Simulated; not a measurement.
# The series with 79 electrons, Au to Fl³⁵⁺

What does a rising nuclear charge do to the levels of a fixed set of electrons? The series is run ion by ion, all in [Xe] 4f14 5d10 6s1.

The numbers are computed with a radial shooting solver on a logarithmic mesh, Libxc functionals (Dirac Kohn-Sham, LDA (Slater exchange, Perdew-Wang correlation), spin-unpolarised, spherical densities, finite nucleus), except any that are marked as measured or tabulated.

## Step 1: Starting point

* electrons: 79
* ions: Au, Po⁵⁺, Ac¹⁰⁺, Pu¹⁵⁺, Es²⁰⁺, Rf²⁵⁺, Mt³⁰⁺, Fl³⁵⁺
* configuration: [Xe] 4f14 5d10 6s1

Outer shells as boxes (Hund's rule):

[Xe] 4f14 5d10 6s1
```
[Xe] core
4f [↑↓][↑↓][↑↓][↑↓][↑↓][↑↓][↑↓]
5d [↑↓][↑↓][↑↓][↑↓][↑↓]
6s [↑ ]
```

In the logs a row gives level, spin channel, occupation and eigenvalue; Etot, Ekin, Encl (electron-nucleus), Eh (Hartree) and Exc are energies, all in hartree; err is the last residual, it the number of iterations.

## Step 2: Au

Input:

```text
Z 79
configuration [Xe] 4f14 5d10 6s1
relativity Dirac
functional lda,pw
spin unpolarised
j_filling average
nucleus finite rms 5.4371 fm
c 137.035999084
```

Log:

```text
1s1/2   1   2.0000       -2959.97648352
2s1/2   1   2.0000        -521.93549609
2p1/2   1   2.0000        -500.83346797
2p3/2   1   4.0000        -433.45358363
3s1/2   1   2.0000        -123.16709795
3p1/2   1   2.0000        -113.61531873
3p3/2   1   4.0000         -98.75044142
3d3/2   1   4.0000         -82.76555850
3d5/2   1   6.0000         -79.56763229
4s1/2   1   2.0000         -26.70568026
4p1/2   1   2.0000         -22.62541770
4p3/2   1   4.0000         -19.05144286
4d3/2   1   4.0000         -12.34475689
4d5/2   1   6.0000         -11.67901888
4f5/2   1   6.0000          -3.06810883
4f7/2   1   8.0000          -2.92788810
5s1/2   1   2.0000          -3.98490596
5p1/2   1   2.0000          -2.65511483
5p3/2   1   4.0000          -2.04238324
5d3/2   1   4.0000          -0.29716049
5d5/2   1   6.0000          -0.24063618
6s1/2   1   1.0000          -0.22392275
Etot -19033.253761187225
Ekin 21844.682780196814
Encl -47935.83026430829
Eh 7412.685765203056
Exc -354.79204227879995
err 1.7731022269963825e-09
it 16
```

6s1/2 is the highest filled level (-6.093 eV).

From the orbitals of this run (lengths in bohr):

```
level  occupation  energy (eV)     <r>  outermost maximum (interpolated)  90 % within  nodes
5s1/2           2      -108.43  0.9270                             0.848         1.33      4
4f5/2           6      -83.487  0.4953                             0.373        0.796      0
4f7/2           8      -79.672  0.5023                             0.377        0.807      0
5p1/2           2      -72.249   1.002                             0.896         1.45      3
5p3/2           4      -55.576   1.103                             0.977         1.61      3
5d3/2           4       -8.086   1.572                              1.19         2.49      2
5d5/2           6       -6.548   1.659                              1.24         2.65      2
6s1/2           1       -6.093   2.838                              2.31         4.28      5
```

The radial density on a logarithmic grid:

```
r (bohr)  4πr²ρ (e/bohr)
0.000740           6.744
 0.00117           13.33
 0.00184           25.28
 0.00293           45.46
 0.00463           73.35
 0.00730           101.9
  0.0115           114.5
  0.0182           104.6
  0.0289           108.6
  0.0456           143.5
  0.0719           128.8
   0.113           124.1
   0.179           120.4
   0.285           76.60
   0.449           79.02
   0.709           29.25
    1.12           17.32
    1.76           6.341
    2.78           1.537
    4.43          0.1896
```

## Step 3: Po⁵⁺

Input:

```text
Z 84
configuration [Xe] 4f14 5d10 6s1 6p0 7s0
relativity Dirac
functional lda,pw
spin unpolarised
j_filling average
nucleus finite rms 5.5628 fm
c 137.035999084
```

Log:

```text
1s1/2   1   2.0000       -3418.40440917
2s1/2   1   2.0000        -618.18375288
2p1/2   1   2.0000        -594.80069643
2p3/2   1   4.0000        -504.63337099
3s1/2   1   2.0000        -151.54731186
3p1/2   1   2.0000        -140.86502688
3p3/2   1   4.0000        -120.61151828
3d3/2   1   4.0000        -102.97266972
3d5/2   1   6.0000         -98.69150700
4s1/2   1   2.0000         -36.77224617
4p1/2   1   2.0000         -32.09262600
4p3/2   1   4.0000         -27.05765402
4d3/2   1   4.0000         -19.41015810
4d5/2   1   6.0000         -18.47017334
4f5/2   1   6.0000          -8.51182343
4f7/2   1   8.0000          -8.29177998
5s1/2   1   2.0000          -8.31892451
5p1/2   1   2.0000          -6.65997659
5p3/2   1   4.0000          -5.64765703
5d3/2   1   4.0000          -3.28616240
5d5/2   1   6.0000          -3.15335125
6s1/2   1   1.0000          -2.42786352
6p1/2   1   0.0000          -1.98076339
6p3/2   1   0.0000          -1.80593218
7s1/2   1   0.0000          -1.12164149
Etot -22223.14949298648
Ekin 26068.441240164062
Encl -56258.83753795059
Eh 8360.664782846045
Exc -393.41797804599753
err 1.0292742745886297e-08
it 14
```

Highest occupied level: 6s1/2 at -66.066 eV.

## Step 4: Ac¹⁰⁺

Input:

```text
Z 89
configuration [Xe] 4f14 5d10 6s1 6p0 7s0
relativity Dirac
functional lda,pw
spin unpolarised
j_filling average
nucleus finite rms 5.6697 fm
c 137.035999084
```

Log:

```text
1s1/2   1   2.0000       -3925.30362542
2s1/2   1   2.0000        -728.01153336
2p1/2   1   2.0000        -702.20863825
2p3/2   1   4.0000        -582.90772013
3s1/2   1   2.0000        -185.16013083
3p1/2   1   2.0000        -173.27687539
3p3/2   1   4.0000        -146.03982206
3d3/2   1   4.0000        -126.68986067
3d5/2   1   6.0000        -121.06442902
4s1/2   1   2.0000         -49.60378336
4p1/2   1   2.0000         -44.28123142
4p3/2   1   4.0000         -37.28902548
4d3/2   1   4.0000         -28.66138185
4d5/2   1   6.0000         -27.36354539
4f5/2   1   6.0000         -16.04525208
4f7/2   1   8.0000         -15.71777801
5s1/2   1   2.0000         -14.36997446
5p1/2   1   2.0000         -12.34592408
5p3/2   1   4.0000         -10.73960264
5d3/2   1   4.0000          -7.74219838
5d5/2   1   6.0000          -7.50023751
6s1/2   1   1.0000          -5.74561528
6p1/2   1   0.0000          -5.05418727
6p3/2   1   0.0000          -4.64507420
7s1/2   1   0.0000          -3.11492787
Etot -25736.421760819267
Ekin 30949.650543968717
Encl -65539.12636084997
Eh 9285.6846940057
Exc -432.6306379437103
err 3.2940335331095397e-09
it 14
```

Highest occupied level: 6s1/2 at -156.35 eV.

## Step 5: Pu¹⁵⁺

Input:

```text
Z 94
configuration [Xe] 4f14 5d10 6s1 6p0 7s0
relativity Dirac
functional lda,pw
spin unpolarised
j_filling average
nucleus finite rms 5.8948 fm
c 137.035999084
```

Log:

```text
1s1/2   1   2.0000       -4485.35082705
2s1/2   1   2.0000        -852.75106056
2p1/2   1   2.0000        -824.47262720
2p3/2   1   4.0000        -668.05146234
3s1/2   1   2.0000        -224.15567001
3p1/2   1   2.0000        -211.01794822
3p3/2   1   4.0000        -174.77314583
3d3/2   1   4.0000        -153.65604034
3d5/2   1   6.0000        -146.38290803
4s1/2   1   2.0000         -65.03886294
4p1/2   1   2.0000         -59.03478424
4p3/2   1   4.0000         -49.44753589
4d3/2   1   4.0000         -39.80539374
4d5/2   1   6.0000         -38.05009737
4f5/2   1   6.0000         -25.36391424
4f7/2   1   8.0000         -24.89580973
5s1/2   1   2.0000         -21.91455322
5p1/2   1   2.0000         -19.50058332
5p3/2   1   4.0000         -17.05909319
5d3/2   1   4.0000         -13.42245926
5d5/2   1   6.0000         -13.03171605
6s1/2   1   1.0000         -10.04015009
6p1/2   1   0.0000          -9.10577371
6p3/2   1   0.0000          -8.35443472
7s1/2   1   0.0000          -5.82338826
Etot -29593.940427577447
Ekin 36611.80228155873
Encl -75944.5205620947
Eh 10211.817459506427
Exc -473.0396065479114
err 8.312757675212306e-10
it 15
```

The top filled level is 6s1/2, -273.21 eV.

## Step 6: Es²⁰⁺

Input:

```text
Z 99
configuration [Xe] 4f14 5d10 6s1 6p0 7s0
relativity Dirac
functional lda,pw
spin unpolarised
j_filling average
nucleus finite rms 5.8505 fm
c 137.035999084
```

Log:

```text
1s1/2   1   2.0000       -5105.77642279
2s1/2   1   2.0000        -994.55721041
2p1/2   1   2.0000        -963.71788979
2p3/2   1   4.0000        -760.02417738
3s1/2   1   2.0000        -269.04726152
3p1/2   1   2.0000        -254.59139917
3p3/2   1   4.0000        -206.74936303
3d3/2   1   4.0000        -183.80880255
3d5/2   1   6.0000        -174.53851141
4s1/2   1   2.0000         -83.17773906
4p1/2   1   2.0000         -76.45036482
4p3/2   1   4.0000         -63.44579533
4d3/2   1   4.0000         -52.75773620
4d5/2   1   6.0000         -50.42793124
4f5/2   1   6.0000         -36.36765377
4f7/2   1   8.0000         -35.71973609
5s1/2   1   2.0000         -30.95148916
5p1/2   1   2.0000         -28.12431366
5p3/2   1   4.0000         -24.53830346
5d3/2   1   4.0000         -20.25803156
5d5/2   1   6.0000         -19.67097099
6s1/2   1   1.0000         -15.29623363
6p1/2   1   0.0000         -14.11371109
6p3/2   1   0.0000         -12.87850566
7s1/2   1   0.0000          -9.21862795
Etot -33825.85884580338
Ekin 43247.46444170061
Encl -87707.20090172112
Eh 11149.011754205672
Exc -515.1341399885432
err 4.1183519025213134e-10
it 15
```

The top filled level is 6s1/2, -416.23 eV.

## Step 7: Rf²⁵⁺

Input:

```text
Z 104
configuration [Xe] 4f14 5d10 6s1 6p0 7s0
relativity Dirac
functional lda,pw
spin unpolarised
j_filling average
nucleus finite rms 5.9532 fm
c 137.035999084
```

Log:

```text
1s1/2   1   2.0000       -5793.80160583
2s1/2   1   2.0000       -1155.92418551
2p1/2   1   2.0000       -1122.81176117
2p3/2   1   4.0000        -858.83846617
3s1/2   1   2.0000        -320.48411519
3p1/2   1   2.0000        -304.73043362
3p3/2   1   4.0000        -241.96086378
3d3/2   1   4.0000        -217.13911694
3d5/2   1   6.0000        -205.47203214
4s1/2   1   2.0000        -104.20732733
4p1/2   1   2.0000         -96.73739473
4p3/2   1   4.0000         -79.25244789
4d3/2   1   4.0000         -67.48831406
4d5/2   1   6.0000         -64.44774487
4f5/2   1   6.0000         -49.00734072
4f7/2   1   8.0000         -48.13400033
5s1/2   1   2.0000         -41.54116573
5p1/2   1   2.0000         -38.28406264
5p3/2   1   4.0000         -33.15287586
5d3/2   1   4.0000         -28.22239784
5d5/2   1   6.0000         -27.38265772
6s1/2   1   1.0000         -21.53514739
6p1/2   1   0.0000         -20.09848254
6p3/2   1   0.0000         -18.19403575
7s1/2   1   0.0000         -13.30344987
Etot -38465.771612795885
Ekin 51081.154056320804
Encl -101091.61431624726
Eh 12104.092709762816
Exc -559.4040626322465
err 2.418416437592185e-10
it 15
```

6s1/2 is the highest filled level (-586.00 eV).

## Step 8: Mt³⁰⁺

Input:

```text
Z 109
configuration [Xe] 4f14 5d10 6s1 6p0 7s0
relativity Dirac
functional lda,pw
spin unpolarised
j_filling average
nucleus finite rms 6.0196 fm
c 137.035999084
```

Log:

```text
1s1/2   1   2.0000       -6560.34958070
2s1/2   1   2.0000       -1340.42440435
2p1/2   1   2.0000       -1305.71897391
2p3/2   1   4.0000        -964.50970281
3s1/2   1   2.0000        -379.40618804
3p1/2   1   2.0000        -362.46272362
3p3/2   1   4.0000        -280.41831048
3d3/2   1   4.0000        -253.65578118
3d5/2   1   6.0000        -239.13833140
4s1/2   1   2.0000        -128.42235071
4p1/2   1   2.0000        -120.21452251
4p3/2   1   4.0000         -96.85832789
4d3/2   1   4.0000         -83.98833838
4d5/2   1   6.0000         -80.07981770
4f5/2   1   6.0000         -63.25305299
4f7/2   1   8.0000         -62.10187406
5s1/2   1   2.0000         -53.79265189
5p1/2   1   2.0000         -50.09593051
5p3/2   1   4.0000         -42.89490191
5d3/2   1   4.0000         -37.30577119
5d5/2   1   6.0000         -36.14726027
6s1/2   1   1.0000         -28.80387264
6p1/2   1   0.0000         -27.10840724
6p3/2   1   0.0000         -24.29100396
7s1/2   1   0.0000         -18.09891950
Etot -43561.72247575155
Ekin 60467.294770239714
Encl -116506.27770286979
Eh 13083.793805179961
Exc -606.5333483014427
err 1.6140414031252827e-10
it 15
```

Highest occupied level: 6s1/2 at -783.79 eV.

## Step 9: Fl³⁵⁺

Input:

```text
Z 114
configuration [Xe] 4f14 5d10 6s1 6p0 7s0
relativity Dirac
functional lda,pw
spin unpolarised
j_filling average
nucleus finite rms 6.1036 fm
c 137.035999084
```

Log:

```text
1s1/2   1   2.0000       -7418.48898853
2s1/2   1   2.0000       -1552.56966520
2p1/2   1   2.0000       -1518.00427788
2p3/2   1   4.0000       -1077.05585926
3s1/2   1   2.0000        -447.00382397
3p1/2   1   2.0000        -429.21926011
3p3/2   1   4.0000        -322.14337511
3d3/2   1   4.0000        -293.37808843
3d5/2   1   6.0000        -275.49876681
4s1/2   1   2.0000        -156.20817487
4p1/2   1   2.0000        -147.33543096
4p3/2   1   4.0000        -116.26643148
4d3/2   1   4.0000        -102.26052524
4d5/2   1   6.0000         -97.30409840
4f5/2   1   6.0000         -79.08439545
4f7/2   1   8.0000         -77.59579509
5s1/2   1   2.0000         -67.85483747
5p1/2   1   2.0000         -63.73006692
5p3/2   1   4.0000         -53.76492323
5d3/2   1   4.0000         -47.50708654
5d5/2   1   6.0000         -45.95303786
6s1/2   1   1.0000         -37.17042250
6p1/2   1   0.0000         -35.21931469
6p3/2   1   0.0000         -31.16632065
7s1/2   1   0.0000         -23.63983224
Etot -49174.18124966786
Ekin 71888.91920956099
Encl -134501.15302193945
Eh 14095.47638604117
Exc -657.4238233305748
err 1.742184561212794e-08
it 14
```

Highest occupied level: 6s1/2 at -1011.5 eV.

## Step 10: All runs together

```
  ion  E (hartree)  ε(5p1/2) (eV)  ε(5p3/2) (eV)  ε(5d3/2) (eV)  ε(5d5/2) (eV)  ε(6s1/2) (eV)  <r>(6s1/2) (bohr)
   Au  -19033.2538        -72.249        -55.576         -8.086         -6.548         -6.093              2.838
 Po⁵⁺  -22223.1495        -181.23        -153.68        -89.421        -85.807        -66.066              1.829
Ac¹⁰⁺  -25736.4218        -335.95        -292.24        -210.68        -204.09        -156.35              1.439
Pu¹⁵⁺  -29593.9404        -530.64        -464.20        -365.24        -354.61        -273.21              1.203
Es²⁰⁺  -33825.8588        -765.30        -667.72        -551.25        -535.27        -416.23              1.038
Rf²⁵⁺  -38465.7716        -1041.8        -902.14        -767.97        -745.12        -586.00             0.9132
Mt³⁰⁺  -43561.7225        -1363.2        -1167.2        -1015.1        -983.62        -783.79             0.8141
Fl³⁵⁺  -49174.1812        -1734.2        -1463.0        -1292.7        -1250.4        -1011.5             0.7325
```

In words: From Au to Fl³⁵⁺ the 6s1/2 level deepens by a factor 166 and shrinks by a factor 3.87. The order of these tabulated levels, which need not hold every outer shell, does not change along the series. The configuration is held, so it need not be the ground state of every ion.

Timing: 8 timed runs behind this needed 0.2 to 0.23 s of wall time each (median 0.22 s), on one thread (processor not recorded).
